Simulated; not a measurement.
# MoS2: energy over volume and cell shape

Aim: map the energy of MoS₂ (P6_3/mmc, No. 194; 6 atoms in the cell) over two coordinates, and find its wells, ridges and stiffness.

Method: DFT PBEsol, scalar-relativistic, plane waves, PAW.

72 further runs of the same task are left out: 72 set aside as unsound or not needed.

**The experiment to reproduce.**

“Pressure coefficients for direct optical transitions in MoS2, MoSe2, WS2, and WSe2 crystals and semiconductor to metal transitions”, 2016, pmc:4877596 quotes, for a bulk crystal of MoS2: lattice constant c 12.32 Å.

“Multiwavelength excitation Raman Scattering Analysis of bulk and 2 dimensional MoS2: Vibrational properties of atomically thin MoS2 layers”, 2015, arxiv:1506.03228 reports, for a bulk crystal of MoS2 at 300 K: band gap 1.3 eV (indirect).

The results are compared with them further down.

## 1. Starting point

It takes space group P6_3/mmc (No. 194, hexagonal). Conventional cell: a = 3.161 Å, b = 3.161 Å, c = 12.295 Å, α = 90.00°, β = 90.00°, γ = 120.00°. Mo (site symmetry -6m2) is surrounded by 6 S at 2.37 Å. S (site symmetry 3m) is surrounded by 3 Mo at 2.37 Å.

Structure file:

```
Mo S
1.0
     3.16100    0.00000    0.00000
    -1.58050    2.73751    0.00000
     0.00000    0.00000   12.29500
Mo S
2 4
Cartesian
  0.0000 1.8250 3.0737
  1.5805 0.9125 9.2212
  0.0000 1.8250 7.7151
  1.5805 0.9125 1.5676
  0.0000 1.8250 10.7274
  1.5805 0.9125 4.5799
```

Source of the structure: the Crystallography Open Database.

## 2. Quick check of gap, pressure and forces

Input file input.yaml:

```yaml
crystal:
  lattice:
    - [3.1610016016, 0.0, 0.0]
    - [-1.5805008008, 2.7375076884, 0.0]
    - [0.0, 0.0, 12.295]
  atoms:
    - { symbol: Mo, position: [0.3333333333, 0.6666666667, 0.25], spin: 1.0 }
    - { symbol: Mo, position: [0.6666666667, 0.3333333333, 0.75], spin: 1.0 }
    - { symbol: S, position: [0.3333333333, 0.6666666667, 0.6275] }
    - { symbol: S, position: [0.6666666667, 0.3333333333, 0.1275] }
    - { symbol: S, position: [0.3333333333, 0.6666666667, 0.8725] }
    - { symbol: S, position: [0.6666666667, 0.3333333333, 0.3725] }
basis:
  ecutwfc: 420
kpoints:
  mp_grid: { grid: [6, 6, 2] }
hamiltonian:
  xc: pbesol
scf:
  occupations: { method: gaussian, width: 0.1 }
  lower_state_search: "off"
output:
  forces: true
  stress: true
  eigenvalues: true
  populations: true
magnetization:
  spin_polarized: true
```

Command:

```bash
$ dft run input.yaml --threads 2 --pin off --max-ram 4096MiB --backend cpu --events-out ev --progress --plain --runs-dir out
```

The program printed, cut to the lines that bear on the results:

```text
[...]
SCF converged after 14 iterations
Magnetization: -0.0000 μB (26.0000 up, 26.0000 down)
Absolute magnetization: 0.0000 μB (∫|ρ↑−ρ↓|, with the PAW one-centre terms)
Spin contamination: 0.0000 ħ² per cell (⟨S²⟩ above its minimum at these occupations)
Per-site moments (μB) at R_I (Å): [(-1.3697438920692104e-7, 0.9760741865090837), (-1.3697438927992504e-7, 0.9760741865090838), (4.959418560234014e-7, 0.9760741865090838), (4.959418560306284e-7, 0.9760741865090837), (4.959418560278113e-7, 0.9760741865090843), (4.959418560252715e-7, [...]
Free energy (F): -13340.245379 eV
[...]
E sigma→0 (E₀):  -13340.245379 eV
Entropy (-TS):   -0.000000 eV (-0.000 meV/atom)
[...]
  atom   4  S      0.00000000    -0.00000000    -0.94452860
  atom   5  S     -0.00000000     0.00000000     0.94452860
  atom   6  S      0.00000000    -0.00000000     0.94452860
[...]
--- Stress (GPa, compression-positive) ---
        1.406549       0.000000       0.000000
       -0.000000       1.406549       0.000000
        0.000000       0.000000       8.797478
  P = ⅓ Tr σ = 3.8702 GPa (38.702 kbar)
--- Band table (eV; the first three rows and the last of 28) ---
[...]
--- Löwdin populations: 6 sites ---
  site symbol       q [e]    m [muB]
     0     Mo     13.7255    -0.0000
     1     Mo     13.7255    -0.0000
     2      S      6.0308     0.0000
     3      S      6.0308     0.0000
     4      S      6.0308     0.0000
     5      S      6.0308     0.0000
  spilling = 0.008188 (of n_electrons = 52.000000)
```

Wall time 3.8 s (2 threads of AMD EPYC 7R43 (Zen 3), shared host); peak memory 0.46 GiB.

Per atom:

```
atom  Löwdin electrons
 Mo1             13.73
 Mo2             13.73
  S3              6.03
  S4              6.03
  S5              6.03
  S6              6.03
```

The Löwdin counts miss 0.43 of the 52 electrons, which the atomic orbitals do not span, so they are no charges.

The probe gives pressure 3.9 GPa, largest force 0.94 eV/Å, gap on this mesh 0.69 eV. Stress or forces are large, so a loose relaxation on a coarse mesh comes first.

## 3. A loose first relaxation

Input file input.yaml:

```yaml
crystal:
  lattice:
    - [3.1610016016, 0.0, 0.0]
    - [-1.5805008008, 2.7375076884, 0.0]
    - [0.0, 0.0, 12.295]
  atoms:
    - { symbol: Mo, position: [0.3333333333, 0.6666666667, 0.25] }
    - { symbol: Mo, position: [0.6666666667, 0.3333333333, 0.75] }
    - { symbol: S, position: [0.3333333333, 0.6666666667, 0.6275] }
    - { symbol: S, position: [0.6666666667, 0.3333333333, 0.1275] }
    - { symbol: S, position: [0.3333333333, 0.6666666667, 0.8725] }
    - { symbol: S, position: [0.6666666667, 0.3333333333, 0.3725] }
basis:
  ecutwfc: 420
kpoints:
  mp_grid: { grid: [9, 9, 2] }
hamiltonian:
  xc: pbesol
scf:
  occupations: { method: gaussian, width: 0.1 }
output:
  forces: true
  stress: true
  eigenvalues: true
relax:
  adjacent_minimum: "off"
  f_tol: 0.05
  max_steps: 80
  cell: { stress_tol: 0.5 }
```

Command:

```bash
$ dft run input.yaml --threads 2 --pin off --max-ram 4096MiB --backend cpu --events-out ev --progress --plain --runs-dir out
```

The program printed:

```text
Warning: RAYON_NUM_THREADS=2 ignored (pool sized by the plan → 2); use --threads N
Engine: dft, x86_64-unknown-linux-gnu
Pseudopotentials: kind: paw
Pseudopotential: Mo, paw, valence charge 14, recommended cutoff 420 eV (normal), Mo.paw
Pseudopotential: S, paw, valence charge 6, recommended cutoff 420 eV (normal), S.paw
Functional definition: PBEsol
  exchange = pbesol_x
  correlation = pbesol_c
Crystal: 6 atoms, lattice volume = 106.392 Å³
Basis set: ecut = 420 eV, 2057 PW (Γ), exchange–correlation on 48×48×180 points (8 copies of the dense FFT grid, shifted against one another)
Bands: 32, of which v1, the nominal top of the filled ones, is band 26 counted from 1 (25 counted from 0)
Symmetry: 24 space group operations
Space group: P63/mmc (ITA 194), of the structure as read, at distance tolerance 4.7e-5 Å
k-points: 24 of 162
Non-local potential: Mo, projectors of the file, l = 0: 3, l = 1: 2, l = 2: 2, l = 3: 1
Non-local potential: S, projectors of the file, l = 0: 2, l = 1: 2, l = 2: 2
PAW form: soft (Blöchl's): semilocal exchange-correlation on the pseudo side does not see the compensation charge
PAW frozen core: Mo, regenerated for the run's functional, and the local potential with it (the file was generated under x = pbe(κ = 0.804, μ = 0.2195149727645171), c = pbe(β = 0.06672455060314922))
PAW frozen core: S, regenerated for the run's functional, and the local potential with it (the file was generated under x = pbe(κ = 0.804, μ = 0.2195149727645171), c = pbe(β = 0.06672455060314922))
PAW one-centre angular grid: Mo, 590 points (default); XC on 64 Gauss nodes
PAW one-centre angular grid: S, 110 points (default); XC on 64 Gauss nodes
Initial density: superposition of atomic densities (neutral atoms: chi_scale 0, normalization atom), corrected by the library's trained network
Initial wavefunctions: pseudopotential atomic-orbital guess
Functional: x = pbesol(κ = 0.804, μ = 0.12345679012345678), c = pbesol(β = 0.046)
SCF iter   1: F=—  HF=-13340.243873 eV  |F-HF|=—  |Δ(HF+E_count)|=         —  Δρ=6.89e-3  dr2=3.62e-2  ethr=1.77e-3  ⟨swp⟩=6.6  Hψ=3419  notcnv=0
preconditioner: auto → Resta (q_TF=auto, 2.421 Å⁻¹)  ε∞=8.4  [insulator: Δε(μ)=0.664 eV  Ē_g=7.954 eV  σ=0.100 eV  W_gap=1.00  n_scr=26 (ndim 8)  ℏωp=21.6 eV  f_vac=0.025  D(μ)=0.00/eV (n_scr^D=0)  ε∞_Penn≈8.4]
SCF iter   2: F=—  HF=-13340.244855 eV  |F-HF|=—  |Δ(HF+E_count)|=   9.82e-4  Δρ=3.63e-3  dr2=6.48e-3  ethr=6.96e-5  ⟨swp⟩=2.6  Hψ=1346  notcnv=0
SCF iter   3: F=—  HF=-13340.246387 eV  |F-HF|=—  |Δ(HF+E_count)|=   1.53e-3  Δρ=1.74e-3  dr2=1.61e-3  ethr=1.25e-5  ⟨swp⟩=2.6  Hψ=1205  notcnv=0
SCF iter   4: F=—  HF=-13340.246909 eV  |F-HF|=—  |Δ(HF+E_count)|=   5.22e-4  Δρ=1.68e-4  dr2=7.41e-5  ethr=3.09e-6  ⟨swp⟩=2.0  Hψ=1107  notcnv=0
SCF iter   5: F=—  HF=-13340.246888 eV  |F-HF|=—  |Δ(HF+E_count)|=   2.12e-5  Δρ=4.72e-5  dr2=4.08e-6  ethr=1.43e-7  ⟨swp⟩=2.0  Hψ=1038  notcnv=0
SCF iter   6: F=—  HF=-13340.246891 eV  |F-HF|=—  |Δ(HF+E_count)|=   2.74e-6  Δρ=1.20e-5  dr2=3.65e-7  ethr=7.85e-9  ⟨swp⟩=2.0  Hψ=1094  notcnv=0
SCF iter   7: F=-13340.246891 eV  HF=-13340.246891 eV  |F-HF|=1.52e-8  |Δ(HF+E_count)|=   2.93e-7  Δρ=3.36e-6  dr2=1.32e-8  ethr=1.92e-10  ⟨swp⟩=8.7  Hψ=3364  notcnv=0
SCF 1 converged in 7 iterations: F = -13340.246891 eV  dr2 = 1.32e-8
relax step   1: F+E_penalty+E_count = -13340.24689111 eV  Δ(F+E_penalty+E_count) = +0.000e0 eV  max|allowed force component| = 9.373e-1 eV/Å  Δτ_max = 0.0000 Å  P = +3.872 GPa  Ω = 106.392 Å³  (7 SCF iters, dr2 threshold 1.00e-7 eV, accepted)
Crystal: 6 atoms, lattice volume = 101.788 Å³
Basis set: ecut = 420 eV, 2009 PW (Γ), exchange–correlation on 48×48×180 points (8 copies of the dense FFT grid, shifted against one another)
Initial density: handed on by an earlier stage of this run
Initial wavefunctions: those handed on with the density
iter 1 solved again at ethr=2.42e-4 eV; its pass at ethr=3.10e-3 eV (dr2=1.26e-1 eV) is discarded
SCF iter   1: F=—  HF=-13340.245455 eV  |F-HF|=—  |Δ(HF+E_count)|=         —  Δρ=7.57e-3  dr2=1.32e-1  ethr=2.42e-4  ⟨swp⟩=1.4  Hψ=4293  notcnv=0
preconditioner: auto → Resta (q_TF=auto, 2.439 Å⁻¹)  ε∞=8.8  [insulator: Δε(μ)=0.975 eV  Ē_g=7.900 eV  σ=0.100 eV  W_gap=1.00  n_scr=26 (ndim 8)  ℏωp=22.1 eV  f_vac=0.005  D(μ)=0.00/eV (n_scr^D=0)  ε∞_Penn≈8.8]
SCF iter   2: F=—  HF=-13340.223021 eV  |F-HF|=—  |Δ(HF+E_count)|=   2.24e-2  Δρ=4.10e-3  dr2=3.56e-2  ethr=2.42e-4  ⟨swp⟩=1.2  Hψ=788  notcnv=0
SCF iter   3: F=—  HF=-13340.213955 eV  |F-HF|=—  |Δ(HF+E_count)|=   9.07e-3  Δρ=8.12e-4  dr2=1.14e-3  ethr=6.85e-5  ⟨swp⟩=2.0  Hψ=1089  notcnv=0
SCF iter   4: F=—  HF=-13340.213725 eV  |F-HF|=—  |Δ(HF+E_count)|=   2.31e-4  Δρ=1.71e-4  dr2=3.09e-5  ethr=2.19e-6  ⟨swp⟩=2.0  Hψ=1125  notcnv=0
SCF iter   5: F=—  HF=-13340.213771 eV  |F-HF|=—  |Δ(HF+E_count)|=   4.62e-5  Δρ=5.24e-5  dr2=5.18e-6  ethr=5.95e-8  ⟨swp⟩=2.0  Hψ=1149  notcnv=0
SCF iter   6: F=-13340.213774 eV  HF=-13340.213774 eV  |F-HF|=1.37e-7  |Δ(HF+E_count)|=   3.27e-6  Δρ=1.15e-5  dr2=2.06e-7  ethr=1.15e-9  ⟨swp⟩=4.6  Hψ=3643  notcnv=0
SCF 2 converged in 6 iterations: F = -13340.213774 eV  dr2 = 2.06e-7
relax step   2: F+E_penalty+E_count = -13340.21377436 eV  Δ(F+E_penalty+E_count) = +3.312e-2 eV  max|allowed force component| = 6.144e-1 eV/Å  Δτ_max = 0.0910 Å  P = +1.119 GPa  Ω = 101.788 Å³  energy of the carried Pulay correction = +3.923e-4 eV  (6 SCF iters, dr2 threshold 6.00e-7 eV, rejected (line search))
Crystal: 6 atoms, lattice volume = 107.037 Å³
iter 1 solved again at ethr=1.49e-4 eV; its pass at ethr=3.10e-3 eV (dr2=7.75e-2 eV) is discarded
SCF iter   1: F=—  HF=-13340.357285 eV  |F-HF|=—  |Δ(HF+E_count)|=         —  Δρ=5.45e-3  dr2=8.07e-2  ethr=1.49e-4  ⟨swp⟩=1.1  Hψ=4129  notcnv=0
preconditioner: auto → Resta (q_TF=auto, 2.419 Å⁻¹)  ε∞=8.6  [insulator: Δε(μ)=1.031 eV  Ē_g=7.835 eV  σ=0.100 eV  W_gap=1.00  n_scr=26 (ndim 8)  ℏωp=21.5 eV  f_vac=0.018  D(μ)=0.00/eV (n_scr^D=0)  ε∞_Penn≈8.6]
SCF iter   2: F=—  HF=-13340.343295 eV  |F-HF|=—  |Δ(HF+E_count)|=   1.40e-2  Δρ=3.13e-3  dr2=1.75e-2  ethr=1.49e-4  ⟨swp⟩=2.3  Hψ=1030  notcnv=0
SCF iter   3: F=—  HF=-13340.339368 eV  |F-HF|=—  |Δ(HF+E_count)|=   3.93e-3  Δρ=1.56e-3  dr2=8.92e-3  ethr=3.36e-5  ⟨swp⟩=2.0  Hψ=1120  notcnv=0
SCF iter   4: F=—  HF=-13340.338190 eV  |F-HF|=—  |Δ(HF+E_count)|=   1.18e-3  Δρ=4.95e-4  dr2=4.14e-4  ethr=1.72e-5  ⟨swp⟩=2.1  Hψ=961  notcnv=0
SCF iter   5: F=—  HF=-13340.338213 eV  |F-HF|=—  |Δ(HF+E_count)|=   2.29e-5  Δρ=1.14e-4  dr2=1.42e-5  ethr=7.97e-7  ⟨swp⟩=2.1  Hψ=1143  notcnv=0
SCF iter   6: F=—  HF=-13340.338239 eV  |F-HF|=—  |Δ(HF+E_count)|=   2.60e-5  Δρ=2.63e-5  dr2=1.75e-6  ethr=2.73e-8  ⟨swp⟩=2.0  Hψ=1174  notcnv=0
SCF iter   7: F=—  HF=-13340.338240 eV  |F-HF|=—  |Δ(HF+E_count)|=   1.27e-6  Δρ=5.33e-6  dr2=3.01e-8  ethr=3.36e-9  ⟨swp⟩=2.0  Hψ=1124  notcnv=0
SCF iter   8: F=-13340.338240 eV  HF=-13340.338240 eV  |F-HF|=2.20e-9  |Δ(HF+E_count)|=   6.31e-8  Δρ=1.46e-6  dr2=2.93e-9  ethr=1.15e-11  ⟨swp⟩=6.2  Hψ=3275  notcnv=0
SCF 3 converged in 8 iterations: F = -13340.338240 eV  dr2 = 2.93e-9
relax step   3: F+E_penalty+E_count = -13340.33824044 eV  Δ(F+E_penalty+E_count) = -9.135e-2 eV  max|allowed force component| = 6.987e-2 eV/Å  Δτ_max = 0.0328 Å  P = -0.741 GPa  Ω = 107.037 Å³  energy of the carried Pulay correction = -5.362e-5 eV  (8 SCF iters, accepted)
Crystal: 6 atoms, lattice volume = 107.077 Å³
iter 1 solved again at ethr=4.85e-6 eV; its pass at ethr=3.10e-3 eV (dr2=2.52e-3 eV) is discarded
SCF iter   1: F=—  HF=-13340.340834 eV  |F-HF|=—  |Δ(HF+E_count)|=         —  Δρ=1.04e-3  dr2=2.35e-3  ethr=4.85e-6  ⟨swp⟩=2.6  Hψ=4028  notcnv=0
preconditioner: auto → Resta (q_TF=auto, 2.419 Å⁻¹)  ε∞=8.5  [insulator: Δε(μ)=1.042 eV  Ē_g=7.852 eV  σ=0.100 eV  W_gap=1.00  n_scr=26 (ndim 8)  ℏωp=21.5 eV  f_vac=0.016  D(μ)=0.00/eV (n_scr^D=0)  ε∞_Penn≈8.5]
SCF iter   2: F=—  HF=-13340.340521 eV  |F-HF|=—  |Δ(HF+E_count)|=   3.13e-4  Δρ=5.04e-4  dr2=2.25e-4  ethr=4.51e-6  ⟨swp⟩=2.0  Hψ=982  notcnv=0
SCF iter   3: F=—  HF=-13340.340471 eV  |F-HF|=—  |Δ(HF+E_count)|=   4.99e-5  Δρ=2.73e-4  dr2=8.33e-5  ethr=4.33e-7  ⟨swp⟩=2.1  Hψ=1152  notcnv=0
SCF iter   4: F=—  HF=-13340.340457 eV  |F-HF|=—  |Δ(HF+E_count)|=   1.40e-5  Δρ=6.33e-5  dr2=4.12e-6  ethr=1.60e-7  ⟨swp⟩=2.5  Hψ=1199  notcnv=0
SCF iter   5: F=-13340.340457 eV  HF=-13340.340457 eV  |F-HF|=3.55e-8  |Δ(HF+E_count)|=   3.12e-7  Δρ=1.15e-5  dr2=1.84e-7  ethr=1.15e-9  ⟨swp⟩=6.5  Hψ=3366  notcnv=0
SCF 4 converged in 5 iterations: F = -13340.340457 eV  dr2 = 1.84e-7
relax step   4: F+E_penalty+E_count = -13340.34045730 eV  Δ(F+E_penalty+E_count) = -2.217e-3 eV  max|allowed force component| = 5.922e-3 eV/Å  Δτ_max = 0.0092 Å  P = +0.049 GPa  Ω = 107.077 Å³  energy of the carried Pulay correction = -5.696e-5 eV  (5 SCF iters, dr2 threshold 6.00e-7 eV, accepted)
Initial wavefunctions: pseudopotential atomic-orbital guess (no wavefunctions were taken with the density)
iter 1 solved again at ethr=1.27e-7 eV; its pass at ethr=3.10e-3 eV (dr2=6.61e-5 eV) is discarded
SCF iter   1: F=—  HF=-13340.340521 eV  |F-HF|=—  |Δ(HF+E_count)|=         —  Δρ=5.74e-5  dr2=3.10e-7  ethr=1.27e-7  ⟨swp⟩=4.0  Hψ=5855  notcnv=0
preconditioner: auto → Resta (q_TF=auto, 2.419 Å⁻¹)  ε∞=8.5  [insulator: Δε(μ)=1.040 eV  Ē_g=7.858 eV  σ=0.100 eV  W_gap=1.00  n_scr=26 (ndim 8)  ℏωp=21.5 eV  f_vac=0.015  D(μ)=0.00/eV (n_scr^D=0)  ε∞_Penn≈8.5]
SCF iter   2: F=—  HF=-13340.340523 eV  |F-HF|=—  |Δ(HF+E_count)|=   1.52e-6  Δρ=2.93e-5  dr2=1.02e-7  ethr=5.97e-10  ⟨swp⟩=2.1  Hψ=1182  notcnv=0
SCF iter   3: F=—  HF=-13340.340528 eV  |F-HF|=—  |Δ(HF+E_count)|=   4.82e-6  Δρ=5.32e-6  dr2=4.95e-8  ethr=1.96e-10  ⟨swp⟩=2.2  Hψ=1185  notcnv=0
SCF iter   4: F=-13340.340528 eV  HF=-13340.340528 eV  |F-HF|=2.81e-8  |Δ(HF+E_count)|=   4.65e-9  Δρ=2.52e-6  dr2=4.92e-9  ethr=1.15e-11  ⟨swp⟩=3.9  Hψ=3113  notcnv=0
SCF 5 converged in 4 iterations: F = -13340.340528 eV  dr2 = 4.92e-9
relax step   5: F+E_penalty+E_count = -13340.34052779 eV  Δ(F+E_penalty+E_count) = -7.049e-5 eV  max|allowed force component| = 5.850e-3 eV/Å  Δτ_max = 0.0000 Å  P = +0.050 GPa  Ω = 107.077 Å³  stress off target by 5.62e-2 GPa  SCF on the basis re-selected at this cell (its energy is not comparable with the rows above)  (4 SCF iters)
basis re-selected at this cell: Δ(F+E_penalty+E_count) = -7.049e-5 eV, ΔP = +0.001 GPa vs the last step (what re-selecting the basis moved, of the pressure what is left beyond the Pulay correction that the steps carried, after the strain that the cell walked since its last selection, with what the two solves' SCF thresholds leave and, on support functions, any second-order correction that the steps lacked; it is no measure of the basis error at this ecutwfc). This SCF's stress stands 5.62e-2 GPa from its target on what of the cell is left free (relax.cell.stress_tol is 5.00e-1 GPa) and its largest allowed force component is 5.85e-3 eV/Å (relax.f_tol is 5.00e-2 eV/Å): within both
SCF converged after 4 iterations
Free energy (F): -13340.340528 eV
Harris-Foulkes:  -13340.340528 eV  (|F-HF|=2.81e-8)
Internal energy: -13340.340528 eV  (E = F + TS)
E sigma→0 (E₀):  -13340.340528 eV
Fermi energy:    11.238388 eV
--- Per-component energies (eV) ---
  E_band       = -317.417091
  E_kinetic    = 1313.402419
  E_local      = -4091.590675  (includes V_loc(G=0)·N_el)
  E_nonlocal   = 402.871989
  E_hartree    = 1588.496226
  E_xc         = -751.697659
  E_vxc        = -809.609539  (∫ρ·V_xc dr)
  E_paw        = -8623.835442  (= ΣΔE_a)
  E_vpaw       = -309.487026  (= ΣTr[D̂ρ^β])
  E_aug_tail   = 0.000060  (compensation charges beyond the density's cutoff)
  E_ewald      = -3178.653842
  E_core_change = 0.666396  (= ΣΔE_core)
  E_smearing   = -0.000000  (= −TS)
  E_closure    = 0.000000  (closes the sum)
  Σ components = -13340.340528   (vs F -13340.340528, Δ=0.00e0)
--- Forces (eV/Å), atoms counted from 1 ---
  atom   1  Mo     0.00000000    -0.00000000     0.00000000
  atom   2  Mo     0.00000000     0.00000000     0.00000000
  atom   3  S     -0.00000000     0.00000000     0.00585017
  atom   4  S      0.00000000    -0.00000000     0.00585017
  atom   5  S     -0.00000000     0.00000000    -0.00585017
  atom   6  S     -0.00000000    -0.00000000    -0.00585017
  max |Σ_I F_I| component: 2.31e-18 eV/Å
--- Stress (GPa, compression-positive) ---
        0.056243       0.000000       0.000000
        0.000000       0.056243       0.000000
        0.000000       0.000000       0.036666
  P = ⅓ Tr σ = 0.0497 GPa (0.497 kbar)
--- Band table (eV; the first three rows and the last of 24) ---
  k-point 0: bands = ["-50.5806", "-50.5806", "-24.7877", "-24.7876", "-24.5222", "-24.5222", "-24.5222", "-24.5222", "-4.2302", "-4.0136", "-2.9483", "-2.5825", "3.8692", "4.7682", "7.3082", "7.4993", "7.4993", "7.5083", "7.5083", "8.6440", "8.6440", "8.6776", "8.6776", "9.4332", "9.5760", "10.7300", "12.9955", "12.9955", "13.0162", "13.0162", "13.2094", "13.2094"]
  k-point 1: bands = ["-50.5806", "-50.5806", "-24.7877", "-24.7877", "-24.5222", "-24.5222", "-24.5222", "-24.5222", "-4.1347", "-4.1347", "-2.7547", "-2.7547", "4.2568", "4.2568", "7.5037", "7.5037", "7.5037", "7.5037", "8.1503", "8.1503", "8.6608", "8.6608", "8.6608", "8.6608", "10.4373", "10.4373", "13.0012", "13.0012", "13.0012", "13.0012", "13.2815", "13.2815"]
  k-point 2: bands = ["-50.5753", "-50.5753", "-24.7774", "-24.7773", "-24.5743", "-24.5743", "-24.5340", "-24.5339", "-4.0360", "-3.8216", "-2.8590", "-2.5128", "4.0858", "4.9773", "6.9517", "7.0885", "7.1103", "7.6965", "7.7129", "7.9508", "8.3485", "8.3883", "8.7840", "9.5920", "9.6919", "10.4106", "12.7478", "12.7846", "12.8780", "12.9835", "12.9935", "13.1481"]
  k-point 23: bands = ["-50.5295", "-50.5295", "-24.8483", "-24.8483", "-24.7983", "-24.7983", "-24.6877", "-24.6877", "-1.7983", "-1.7983", "-1.7777", "-1.7777", "4.5163", "4.5163", "5.3572", "5.3572", "5.9115", "5.9115", "6.3979", "6.3979", "7.2786", "7.2786", "7.9134", "7.9134", "10.1042", "10.1042", "11.9279", "11.9279", "13.0948", "13.0948", "13.7918", "13.7918"]
--- Relaxed structure (4 steps of the walk, 3 accepted, 1 SCFs on fresh bases) ---
  F+E_penalty+E_count = -13340.34052779 eV   max|allowed force component| = 5.850e-3 eV/Å   (the final SCF, on the basis selected at the relaxed cell)
  cell:  # Å, volume = 107.0773 Å³
    - [3.140751679706104, 0.0, 0.0]
    - [-1.570375839853052, 2.719970741604133, 0.0]
    - [0.0, 0.0, 12.53427992613349]
  atoms:
    - { symbol: Mo, position: [0.3333333333333333, 0.6666666666666666, 0.25] }
    - { symbol: Mo, position: [0.6666666666666666, 0.3333333333333333, 0.75] }
    - { symbol: S, position: [0.3333333333333333, 0.6666666666666666, 0.6255849278152328] }
    - { symbol: S, position: [0.6666666666666666, 0.3333333333333333, 0.12558492781523287] }
    - { symbol: S, position: [0.3333333333333333, 0.6666666666666666, 0.8744150721847672] }
    - { symbol: S, position: [0.6666666666666666, 0.3333333333333333, 0.3744150721847672] }
```

Run time: 8.9 s. Hardware: 2 threads of AMD EPYC 7R43 (Zen 3), shared host; peak memory 0.46 GiB.

Relaxation path:

| step | energy from step 1 (eV/cell) | largest force component (eV/Å) | pressure (GPa) | volume (Å³) |
| --- | --- | --- | --- | --- |
| 1 | 0.0000 | 0.9373 | 3.87 | 106.39 |
| 2 | 0.0331 | 0.6144 | 1.12 | 101.79 |
| 3 | -0.0913 | 0.0699 | -0.74 | 107.04 |
| 4 | -0.0936 | 0.0059 | 0.05 | 107.08 |
| 5 | -0.0936 | 0.0059 | 0.05 | 107.08 |

Step 1 is the start. Step 5 repeats the geometry before it on a plane-wave basis chosen anew for that cell, so its energy need not be comparable with the rows above. Step 2 was tried and not accepted.

|  | before | after | change |
| --- | --- | --- | --- |
| a (Å) | 3.161 | 3.141 | -0.6 % |
| b (Å) | 3.161 | 3.141 | -0.6 % |
| c (Å) | 12.295 | 12.534 | +1.9 % |
| volume (Å³/atom) | 17.73 | 17.85 | +0.6 % |
| shortest distance (Å) | 2.366 | 2.392 | +1.1 % |
| space group (0.01 Å) | P6_3/mmc | P6_3/mmc | same |

The run keeps the 24 symmetry operations of the start, so it could not have lowered the symmetry.

(Part 1 of 3 ends here.)
